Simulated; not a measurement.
**Si: a two-dimensional strain map**

This session takes Si and sets out to strain the cell in the xy plane and along z independently.

Computed with an electronic-structure code (DFT PBE, scalar-relativistic, plane waves, PAW, unless a step's input says otherwise).

2 further runs of the same task are left out: 1 that didn't finish, 1 set aside as unsound or not needed.

## 1. The system as given

Symmetry: P6_3/mmc, No. 194, hexagonal system. Conventional cell: a = 3.831 Å, b = 3.831 Å, c = 6.333 Å, α = 90.00°, β = 90.00°, γ = 120.00°. Around Si (site symmetry 3m) lie 4 Si at 2.35 to 2.37 Å.

Coordinates:

```
Si
1.0
     3.83132    0.00000    0.00000
    -1.91566    3.31802    0.00000
     0.00000    0.00000    6.33262
Si
4
Cartesian
  0.0000 2.2120 0.3990
  1.9157 1.1060 3.5653
  0.0000 2.2120 2.7673
  1.9157 1.1060 5.9336
```

It goes back to an entry of the Materials Project, which need not be the stable form.

No relaxation comes first: the listed cell is the starting point.

## 2. The reference cell

Reference values: F = -2543.1906 eV; pressure 1.43 GPa; largest force 0.005 eV/Å; gap on the mesh 0.42 eV. It was computed beforehand with the settings of the runs below.

## 3. The scan: a two-dimensional strain map

The cell is strained by p along both x and y and by q along z, with fractional coordinates fixed.

## 4. p = -0.080, q = -0.080

File input.yaml:

```yaml
crystal:
  lattice:
    - [3.5248120637, 0.0, 0.0]
    - [-1.7624060319, 3.0525767907, 0.0]
    - [0.0, 0.0, 5.8260122402]
  atoms:
    - { symbol: Si, position: [0.3333333333, 0.6666666667, 0.0630095] }
    - { symbol: Si, position: [0.6666666667, 0.3333333333, 0.5630095] }
    - { symbol: Si, position: [0.3333333333, 0.6666666667, 0.4369905] }
    - { symbol: Si, position: [0.6666666667, 0.3333333333, 0.9369905] }
basis:
  ecutwfc: 420
kpoints:
  mp_grid: { grid: [12, 12, 6] }
hamiltonian:
  xc: pbe
scf:
  occupations: { method: gaussian, width: 0.05 }
output:
  forces: true
  stress: true
  eigenvalues: true
```

Command:

```sh
> dft run input.yaml --threads 1 --pin off --max-ram 2560MiB --backend cpu --events-out ev --progress --plain --runs-dir out
```

Output, shortened:

```text
Warning: RAYON_NUM_THREADS=1 ignored (pool sized by the plan → 1); use --threads N
[...]
Pseudopotentials: kind: paw
Pseudopotential: Si, paw, valence charge 4, recommended cutoff 420 eV (normal), Si.paw
Functional definition: PBE
[...]
Crystal: 4 atoms, lattice volume = 62.686 Å³
Basis set: ecut = 420 eV, 1225 PW (Γ), exchange–correlation on 48×48×80 points (8 copies of the dense FFT grid, shifted against one another)
Bands: 12, of which v1, the nominal top of the filled ones, is band 8 counted from 1 (7 counted from 0)
Symmetry: 24 space group operations
Space group: P63/mmc (ITA 194), of the structure as read, at distance tolerance 4.0e-5 Å
k-points: 76 of 864
[...]
SCF converged after 6 iterations
Free energy (F): -2541.253671 eV
[...]
E sigma→0 (E₀):  -2541.253406 eV
Entropy (-TS):   -0.000531 eV (-0.133 meV/atom)
Fermi energy:    9.307262 eV
[...]
--- Forces (eV/Å), atoms counted from 1 ---
  atom   1  Si     0.00000000     0.00000000     0.15273783
  atom   2  Si     0.00000000    -0.00000000     0.15273783
  atom   3  Si     0.00000000     0.00000000    -0.15273783
  atom   4  Si    -0.00000000    -0.00000000    -0.15273783
[...]
--- Stress (GPa, compression-positive) ---
       40.510064       0.000000       0.000000
        0.000000      40.510064       0.000000
        0.000000       0.000000      41.144831
  P = ⅓ Tr σ = 40.7217 GPa (407.217 kbar)
--- Band table (eV; the first three rows and the last of 76) ---
  k-point 0: bands = ["-4.7493", "-1.7658", "0.7527", "7.5681", "7.5681", "8.9882", "9.5173", "9.5173", "11.1543", "11.2491", "11.2491", "11.9246"]
[...]
```

Run time: 3.8 s. Hardware: 1 thread of Intel Xeon at 2.70GHz, shared host; peak memory 0.35 GiB.

## 5. A further run, with the input changed

File input.yaml:

```yaml
crystal:
  lattice:
    - [3.5248120637, 0.0, 0.0]
    - [-1.7624060319, 3.0525767907, 0.0]
    - [0.0, 0.0, 5.8260122402]
  atoms:
    - { symbol: Si, position: [0.3333333333, 0.6666666667, 0.0630095], spin: 1.0 }
    - { symbol: Si, position: [0.6666666667, 0.3333333333, 0.5630095], spin: 2.0 }
    - { symbol: Si, position: [0.3333333333, 0.6666666667, 0.4369905], spin: 2.0 }
    - { symbol: Si, position: [0.6666666667, 0.3333333333, 0.9369905], spin: 3.0 }
kpoints:
  mp_grid: { grid: [12, 12, 6], shift: [0.5, 0.5, 0.5] }
hamiltonian:
  xc: lda
scf:
  occupations: { method: gaussian, width: 0.05 }
output:
  forces: true
  eigenvalues: true
  stress: true
magnetization:
  spin_polarized: true
```

Command:

```sh
> dft run input.yaml --threads 1 --pin off --max-ram 2560MiB --backend cpu --events-out ev --progress --plain --runs-dir out
```

Output:

```text
Warning: crystal.symmetry: narrowed to the stabiliser of the k-point mesh — unitary ops 6 → 2; excluded 4 operations that carry a point of the 12×12×6 mesh (shift [0.5, 0.5, 0.5]) off the mesh (the run samples exactly the mesh kpoints.mp_grid names, as under crystal.symmetry.detect: false, and its converged state has the mesh's symmetry, not the crystal's; ε∞, the Born charges and the force constants of a linear response (`dielectric:` by the response, `phonons.method: dfpt`) are averaged over those of the crystal's operations that the state keeps within a tolerance, where `mesh_tensors`, `unaveraged_element` or `gamma_mean_max_change_ev_ang2` stands beside them; a row that `dielectric.field_direction` solves alone is averaged likewise, with nothing beside; a Γ-centred mesh of equal divisions is mapped onto itself by every operation and keeps the whole group, as does a half-shifted one under kpoints.further_shifts: images)
Warning: RAYON_NUM_THREADS=1 ignored (pool sized by the plan → 1); use --threads N
Engine: dft, x86_64-unknown-linux-gnu
[... 2 set-up lines as earlier in the session ...]
Functional definition: SPW92
  exchange = slater_x
  correlation = pw_c
Crystal: 4 atoms, lattice volume = 62.686 Å³
Basis set: ecut = 420 eV, 1225 PW (Γ)
Bands: 16, of which v1, the nominal top of the filled ones, is band 8 counted from 1 (7 counted from 0)
Symmetry: 2 space group operations
k-points: 234 of 864 (time reversal used)
Non-local potential: Si, projectors of the file, l = 0: 2, l = 1: 2, l = 2: 2
PAW form: soft (Blöchl's): semilocal exchange-correlation on the pseudo side does not see the compensation charge
PAW frozen core: Si, regenerated for the run's functional, and the local potential with it (the file was generated under x = pbe(κ = 0.804, μ = 0.2195149727645171), c = pbe(β = 0.06672455060314922))
PAW one-centre angular grid: Si, 110 points (default); XC on 64 Gauss nodes
Initial density: superposition of atomic densities (chi_scale 0.1, normalization cell)
Starting moments: Σ|m| = 8 μB on 4 of 4 sites
Initial wavefunctions: pseudopotential atomic-orbital guess
Functional: x = slater, c = lda
SCF iter   1: F=—  HF=-2429.514786 eV  |F-HF|=—  |Δ(HF+E_count)|=         —  Δρ=8.09e-2 (↑6.74e-2 ↓8.09e-2)  dr2=2.13e0  dr2_m=2.67e0  M=0.349 μB ∫|m|=0.423 μB  β_m=0.30  ethr=3.10e-3  ⟨swp⟩=7.6  Hψ=53306  notcnv=0
preconditioner: auto → Kerker (q_TF=auto, 2.173 Å⁻¹)  [metal: Δε(μ)=0.032 eV  Ē_g=10.743 eV  σ=0.050 eV  W_gap=0.34  n_scr=10 (ndim 8)  ℏωp=18.8 eV  f_vac=0.000  D(μ)=0.86/eV (n_scr^D=2)]
spin=Collinear: Kerker preconditioning applied to the charge; magnetization (m = ρ↑ − ρ↓) channel mixes plain (no charge-response kernel on spin).
SCF iter   2: F=—  HF=-2431.458141 eV  |F-HF|=—  |Δ(HF+E_count)|=    1.94e0  Δρ=5.96e-2 (↑4.84e-2 ↓5.96e-2)  dr2=1.36e0  dr2_m=1.38e0  M=0.171 μB ∫|m|=0.256 μB  β_m=0.30  ethr=3.10e-3  ⟨swp⟩=1.2  Hψ=11504  notcnv=0  defer=189
SCF iter   3: F=—  HF=-2432.139536 eV  |F-HF|=—  |Δ(HF+E_count)|=   6.81e-1  Δρ=3.45e-2 (↑3.45e-2 ↓3.32e-2)  dr2=4.45e-2  dr2_m=6.39e-1  M=0.158 μB ∫|m|=0.204 μB  β_m=0.30  ethr=3.10e-3  ⟨swp⟩=2.2  Hψ=12634  notcnv=0  defer=189
SCF iter   4: F=—  HF=-2432.614736 eV  |F-HF|=—  |Δ(HF+E_count)|=   4.75e-1  Δρ=2.46e-2 (↑2.33e-2 ↓2.46e-2)  dr2=2.00e-2  dr2_m=3.26e-1  M=0.094 μB ∫|m|=0.138 μB  β_m=0.30  ethr=2.78e-4  ⟨swp⟩=3.0  Hψ=14814  notcnv=0  defer=1254
SCF iter   5: F=—  HF=-2432.859030 eV  |F-HF|=—  |Δ(HF+E_count)|=   2.44e-1  Δρ=1.72e-2 (↑1.72e-2 ↓1.66e-2)  dr2=2.14e-3  dr2_m=1.64e-1  M=0.071 μB ∫|m|=0.105 μB  β_m=0.30  ethr=1.25e-4  ⟨swp⟩=2.9  Hψ=12346  notcnv=0  defer=1254
SCF iter   6: F=—  HF=-2432.978152 eV  |F-HF|=—  |Δ(HF+E_count)|=   1.19e-1  Δρ=1.22e-2 (↑1.21e-2 ↓1.22e-2)  dr2=2.40e-4  dr2_m=8.46e-2  M=0.041 μB ∫|m|=0.072 μB  β_m=0.30  ethr=1.34e-5  ⟨swp⟩=2.0  Hψ=9989  notcnv=0  defer=1254
SCF iter   7: F=—  HF=-2433.039222 eV  |F-HF|=—  |Δ(HF+E_count)|=   6.11e-2  Δρ=8.67e-3 (↑8.67e-3 ↓8.66e-3)  dr2=7.50e-5  dr2_m=4.31e-2  M=0.028 μB ∫|m|=0.052 μB  β_m=0.30  ethr=1.50e-6  ⟨swp⟩=2.0  Hψ=9985  notcnv=0  defer=1254
Mixer restart at iter 7: flushing history
spin-set hold released at iteration 7 (site moments contracting): the magnetisation degrees of freedom join the quasi-Newton model from the next iteration; the mixer history was flushed
SCF iter   8: F=—  HF=-2433.070316 eV  |F-HF|=—  |Δ(HF+E_count)|=   3.11e-2  Δρ=6.15e-3 (↑6.15e-3 ↓6.14e-3)  dr2=4.71e-5  dr2_m=2.17e-2  M=0.023 μB ∫|m|=0.041 μB  β_m=0.65  ethr=4.69e-7  ⟨swp⟩=2.0  Hψ=10627  notcnv=0  defer=1254
SCF iter   9: F=—  HF=-2433.102276 eV  |F-HF|=—  |Δ(HF+E_count)|=   3.20e-2  Δρ=2.73e-4 (↑1.99e-4 ↓2.73e-4)  dr2=2.99e-5  dr2_m=2.70e-5  M=0.000 μB ∫|m|=0.004 μB  β_m=0.82  ethr=2.94e-7  ⟨swp⟩=3.2  Hψ=13430  notcnv=0  defer=1254
SCF iter  10: F=—  HF=-2433.102305 eV  |F-HF|=—  |Δ(HF+E_count)|=   2.90e-5  Δρ=7.08e-5 (↑5.70e-5 ↓7.08e-5)  dr2=2.62e-6  dr2_m=1.95e-6  M=0.000 μB ∫|m|=0.001 μB  β_m=0.91  ethr=1.87e-7  ⟨swp⟩=2.4  Hψ=10100  notcnv=0  defer=1254
Error: SIGTERM received: cancelled by the caller after 10 completed SCF iterations
```

Run time: 50 s. Hardware: 1 thread of Intel Xeon at 2.70GHz, shared host.

## 6. Diagnosis

The job was cancelled at its limit on wall time, after 10 SCF iterations. It gives no final result.

The size of the job: 4 atoms, 16 bands, 10 SCF cycles over all loops.


## 7. At p = -0.080, q = 0.000

input.yaml: that of step 4 with these lines changed.

```diff
@@ -4,3 +4,3 @@
     - [-1.7624060319, 3.0525767907, 0.0]
-    - [0.0, 0.0, 5.8260122402]
+    - [0.0, 0.0, 6.3326220002]
   atoms:
@@ -22 +22,5 @@
   eigenvalues: true
+  write_density: true
+  write_potential: true
+  elf: true
+  volumetric_format: npy
```

Command:

```sh
> dft run input.yaml --threads 1 --pin off --max-ram 2560MiB --backend cpu --events-out ev --progress --plain --runs-dir out
```

Output, shortened:

```text
Warning: RAYON_NUM_THREADS=1 ignored (pool sized by the plan → 1); use --threads N
[...]
[... 3 set-up lines as earlier in the session ...]
[...]
Crystal: 4 atoms, lattice volume = 68.137 Å³
Basis set: ecut = 420 eV, 1323 PW (Γ), exchange–correlation on 48×48×90 points (8 copies of the dense FFT grid, shifted against one another)
[...]
  atom   3  Si    -0.00000000     0.00000000    -1.53325507
  atom   4  Si     0.00000000     0.00000000    -1.53325507
[...]
--- Stress (GPa, compression-positive) ---
       33.217590       0.000000      -0.000000
        0.000000      33.217590      -0.000000
       -0.000000      -0.000000       7.718457
  P = ⅓ Tr σ = 24.7179 GPa (247.179 kbar)
--- Band table (eV; the first three rows and the last of 76) ---
  k-point 0: bands = ["-5.1347", "-2.9946", "0.2759", "7.1471", "7.1471", "7.6283", "8.4719", "8.4719", "9.3661", "10.7922", "10.7922", "10.8618"]
[...]
```

Run time: 7.5 s. Hardware: 1 thread of Intel Xeon at 2.70GHz, shared host; peak memory 0.36 GiB.

Density in a lattice plane of the grid's cell (edges 3.52 and 6.33 Å, at 0.333 of the third edge), which holds Si.

Values in e/Å³, 12 rows by 6 columns:
```
0.31 0.19 0.31 0.35 0.08 0.35
0.16 0.08 0.16 0.37 0.45 0.37
0.11 0.05 0.11 0.34 0.55 0.33
0.16 0.08 0.16 0.37 0.45 0.37
0.31 0.19 0.31 0.35 0.08 0.35
0.42 0.30 0.42 0.49 0.18 0.49
0.31 0.26 0.31 0.33 0.28 0.33
0.16 0.17 0.16 0.12 0.10 0.12
0.11 0.14 0.11 0.06 0.05 0.06
0.16 0.17 0.16 0.12 0.10 0.12
0.31 0.26 0.31 0.33 0.28 0.33
0.42 0.30 0.42 0.49 0.18 0.49
```
Columns run along the first of these edges and rows up along the second, over one cell in 6 and 12 even steps from the bottom left corner. Atoms in the plane (fractional): Si at (0.67, 0.56), Si at (0.67, 0.94).

ELF in the same plane.

Ten even steps from ' ' (0.03) to '@' (0.95):
```
%%##++**##%%%%++::--::--**%%
**++====++##**==::--::::++##
==::..::--++****++****++**++
--..    ..==**%%@@@@@@%%##++
::      ..--**%%@@@@@@@@%%++
--..    ..==**%%@@@@@@%%##++
==::..::--++****++****++**++
**++====++##**==::--::::++##
%%##++**##%%%%++::--::--**%%
%%##****%%@@@@##--....==%%@@
%%##++**##%%%%##++----**%%%%
**++==++**####**==--==++**##
==============--::::::::--==
--======--::....        ..::
::======--::..            ..
--======--::....        ..::
==============--::::::::--==
**++==++**####**==--==++**##
%%##++**##%%%%##++----**%%%%
%%##****%%@@@@##--....==%%@@
```
Columns run along the first of these edges and rows up along the second, over one cell in 14 and 20 even steps from the bottom left corner. Atoms in the plane (fractional): Si at (0.67, 0.56), Si at (0.67, 0.94).

Both are smooth fields of the valence electrons: close to the nuclei they are not physical.

The highest ELF values outside the cores: 0.96 on the Si–Si line, 1.1 Å from Si.

## 8. p = -0.080, q = 0.080

input.yaml: that of step 7 with these lines changed.

```diff
@@ -4,3 +4,3 @@
     - [-1.7624060319, 3.0525767907, 0.0]
-    - [0.0, 0.0, 6.3326220002]
+    - [0.0, 0.0, 6.8392317602]
   atoms:
@@ -22,5 +22 @@
   eigenvalues: true
-  write_density: true
-  write_potential: true
-  elf: true
-  volumetric_format: npy
```

Command:

```sh
> dft run input.yaml --threads 1 --pin off --max-ram 2560MiB --backend cpu --events-out ev --progress --plain --runs-dir out
```

Output, shortened:

```text
[...]
SCF converged after 6 iterations
Free energy (F): -2541.967421 eV
[...]
E sigma→0 (E₀):  -2541.967259 eV
Entropy (-TS):   -0.000324 eV (-0.081 meV/atom)
Fermi energy:    7.434643 eV
[...]
--- Forces (eV/Å), atoms counted from 1 ---
  atom   1  Si     0.00000000    -0.00000000     1.73148632
  atom   2  Si    -0.00000000     0.00000000     1.73148632
  atom   3  Si     0.00000000    -0.00000000    -1.73148632
  atom   4  Si    -0.00000000     0.00000000    -1.73148632
[...]
--- Stress (GPa, compression-positive) ---
       26.736323       0.000000       0.000000
        0.000000      26.736323       0.000000
        0.000000       0.000000      -8.691571
  P = ⅓ Tr σ = 14.9270 GPa (149.270 kbar)
--- Band table (eV; the first three rows and the last of 76) ---
  k-point 0: bands = ["-5.5124", "-3.9873", "-0.1136", "6.4397", "6.7376", "6.7376", "7.1805", "7.6369", "7.6369", "10.3567", "10.3567", "10.5495"]
[...]
```

Run time: 5.5 s. Hardware: 1 thread of Intel Xeon at 2.70GHz, shared host; peak memory 0.37 GiB.

## 9. A run with other settings

input.yaml: that of step 8 with these lines changed.

```diff
@@ -18,5 +18,9 @@
   occupations: { method: gaussian, width: 0.05 }
+  max_iter: 100
 output:
   forces: true
+  eigenvalues: true
   stress: true
-  eigenvalues: true
+magnetization:
+  spin_polarized: true
+  initial_magnetization: 40
```

Command:

```sh
> dft run input.yaml --threads 1 --pin off --max-ram 2560MiB --backend cpu --events-out ev --progress --plain --runs-dir out
```

Output, shortened:

```text
Warning: RAYON_NUM_THREADS=1 ignored (pool sized by the plan → 1); use --threads N
[...]
[... 3 set-up lines as earlier in the session ...]
[...]
Crystal: 4 atoms, lattice volume = 73.588 Å³
Basis set: ecut = 420 eV, 1445 PW (Γ), exchange–correlation on 48×48×96 points (8 copies of the dense FFT grid, shifted against one another)
Bands: 34, of which v1, the nominal top of the filled ones, is band 8 counted from 1 (7 counted from 0)
[... 1 set-up line as earlier in the session ...]
[...]
WARN: the starting moments were not kept: the SCF closed with an absolute magnetisation of 1.4e-6 μB, where they sum to 40 μB in size (4 sites). That is at most 0.1 of that sum. Measured as dr2_m measures the in/out step, that magnetisation stands 1.1e-13 eV from none, at or under the [...]
Free energy (F): -2541.967421 eV
[...]
E sigma→0 (E₀):  -2541.967259 eV
Entropy (-TS):   -0.000324 eV (-0.081 meV/atom)
Fermi energy:    7.434640 eV
[...]
--- Forces (eV/Å), atoms counted from 1 ---
  atom   1  Si     0.00000000    -0.00000000     1.73148555
  atom   2  Si    -0.00000000     0.00000000     1.73148555
  atom   3  Si     0.00000000    -0.00000000    -1.73148555
  atom   4  Si    -0.00000000     0.00000000    -1.73148555
[...]
--- Stress (GPa, compression-positive) ---
       26.736308       0.000000       0.000000
        0.000000      26.736308       0.000000
        0.000000       0.000000      -8.691566
  P = ⅓ Tr σ = 14.9270 GPa (149.270 kbar)
--- Band table (eV; the first three rows and the last of 152) ---
[...]
```

Wall time 30 s (1 thread of Intel Xeon at 2.70GHz, shared host); peak memory 0.53 GiB.

## 10. Checking the result

The run converged and reported no error, with warnings (seeded moment not kept). Its log warns: «the starting moments were not kept: the SCF closed with an absolute magnetisation of 1.4e-6 μB, where they sum to 40 μB in size (4 sites) ...»

Look at the input: magnetization.spin_polarized is true; magnetization.initial_magnetization is 40. What could go wrong: unrealistic starting moment. The run ends with a total moment of 0.00 μB. No harm here: the energy lies within 1 meV an atom of the sound run's.

To undo it: delete magnetization.spin_polarized and magnetization.initial_magnetization (the default then holds).

| run | ending | energy change | pressure (GPa) | gap (eV) | force (eV/Å) | cycles | time |
| --- | --- | --- | --- | --- | --- | --- | --- |
| step 8 | converged | 0 | 14.9 | 0.00 | 1.73 | 6 | 5.5 s |
| altered | converged | 0.0 meV/atom | 14.9 | 0.00 | 1.73 | 14 | 30 s |

With the changed spin polarisation the energy stays within 0.5 meV/atom: no moment survives, so both runs end on the same non-magnetic state.

## 11. p = 0.000, q = -0.080

input.yaml: that of step 8 with these lines changed.

```diff
@@ -2,5 +2,5 @@
   lattice:
-    - [3.5248120637, 0.0, 0.0]
-    - [-1.7624060319, 3.0525767907, 0.0]
-    - [0.0, 0.0, 6.8392317602]
+    - [3.8313174605, 0.0, 0.0]
+    - [-1.9156587303, 3.3180182508, 0.0]
+    - [0.0, 0.0, 5.8260122402]
   atoms:
```

Command:

```sh
> dft run input.yaml --threads 1 --pin off --max-ram 2560MiB --backend cpu --events-out ev --progress --plain --runs-dir out
```

Output, shortened:

```text
[...]
SCF converged after 6 iterations
Free energy (F): -2542.625686 eV
[...]
E sigma→0 (E₀):  -2542.625481 eV
Entropy (-TS):   -0.000410 eV (-0.103 meV/atom)
Fermi energy:    7.291534 eV
[...]
--- Forces (eV/Å), atoms counted from 1 ---
  atom   1  Si    -0.00000000     0.00000000    -1.53724899
  atom   2  Si     0.00000000    -0.00000000    -1.53724899
  atom   3  Si    -0.00000000     0.00000000     1.53724899
  atom   4  Si     0.00000000    -0.00000000     1.53724899
[...]
--- Stress (GPa, compression-positive) ---
        3.274777       0.000000       0.000000
        0.000000       3.274777       0.000000
        0.000000       0.000000      29.717433
  P = ⅓ Tr σ = 12.0890 GPa (120.890 kbar)
--- Band table (eV; the first three rows and the last of 76) ---
  k-point 0: bands = ["-5.4817", "-2.3298", "-0.4197", "5.2465", "5.2465", "7.0561", "7.4334", "7.4334", "7.6629", "8.8124", "8.8124", "10.8895"]
[...]
```

It took 7 s on 1 thread of Intel Xeon at 2.70GHz, shared host; peak memory 0.37 GiB.

## 12. Point p = 0.000, q = 0.080

input.yaml: that of step 11 with these lines changed.

```diff
@@ -4,3 +4,3 @@
     - [-1.9156587303, 3.3180182508, 0.0]
-    - [0.0, 0.0, 5.8260122402]
+    - [0.0, 0.0, 6.8392317602]
   atoms:
@@ -22 +22,5 @@
   eigenvalues: true
+  write_density: true
+  write_potential: true
+  elf: true
+  volumetric_format: npy
```

Command:

```sh
> dft run input.yaml --threads 1 --pin off --max-ram 2560MiB --backend cpu --events-out ev --progress --plain --runs-dir out
```

Output, shortened:

```text
[...]
SCF converged after 6 iterations
Free energy (F): -2542.934813 eV
[...]
E sigma→0 (E₀):  -2542.934813 eV
Fermi energy:    5.893985 eV
[...]
--- Forces (eV/Å), atoms counted from 1 ---
  atom   1  Si    -0.00000000     0.00000000     0.36801132
  atom   2  Si     0.00000000    -0.00000000     0.36801132
  atom   3  Si    -0.00000000     0.00000000    -0.36801132
  atom   4  Si     0.00000000    -0.00000000    -0.36801132
[...]
--- Stress (GPa, compression-positive) ---
       -0.012746       0.000000       0.000000
        0.000000      -0.012746       0.000000
        0.000000       0.000000     -12.480706
  P = ⅓ Tr σ = -4.1687 GPa (-41.687 kbar)
--- Band table (eV; the first three rows and the last of 76) ---
  k-point 0: bands = ["-6.0513", "-4.4074", "-1.0814", "4.5779", "4.5779", "5.1718", "5.6299", "5.6299", "6.5033", "7.2217", "8.0630", "8.0630"]
[...]
```

It took 7.7 s on 1 thread of Intel Xeon at 2.70GHz, shared host; peak memory 0.39 GiB.

Density in a lattice plane of the grid's cell (edges 3.83 and 6.84 Å, at 0.333 of the third edge), which holds Si.

Ten even steps from ' ' (0.03 e/Å³) to '@' (0.45 e/Å³):
```
++==----==**%%%%==....++@@%%
--::..::::==**##==::--++##**
::..    ..::==**##%%%%##**==
..        ..--++%%@@@@##==::
          ..::++##@@%%**==::
..        ..--++%%@@@@##==::
::..    ..::==**##%%%%##**==
--::..::::==**##==::::++##**
++==----==**%%%%==....++@@%%
**++====++##@@@@##====##@@%%
++++====++****####****####**
----------------------------
::::::::::::................
............                
  ........                  
............                
::::::::::::................
------------====------------
++++====++****####****####**
**++====++##@@@@##==++%%@@%%
```
Columns run along the first of these edges and rows up along the second, over one cell in 14 and 20 even steps from the bottom left corner. Atoms in the plane (fractional): Si at (0.67, 0.56), Si at (0.67, 0.94).

ELF in the same plane.

Ten even steps from '0' (0.02) to '9' (0.94):
```
86557886343478
64335775333367
42112466666665
20001368999975
20000368999975
20001368999975
42112466677665
64335775333367
86557886343478
87667897422589
87567887644688
65556666544566
44444432212233
23443210000001
23443100000001
23443210000001
44444432222233
65556666544566
87567887644688
87667898422589
```
Columns run along the first of these edges and rows up along the second, over one cell in 14 and 20 even steps from the bottom left corner. Atoms in the plane (fractional): Si at (0.67, 0.56), Si at (0.67, 0.94).

Both are smooth fields of the valence electrons: close to the nuclei they are not physical.

The highest ELF values outside the cores: 0.95 on the Si–Si line, 1.2 Å from Si.

(Part 1 of 4 ends here.)
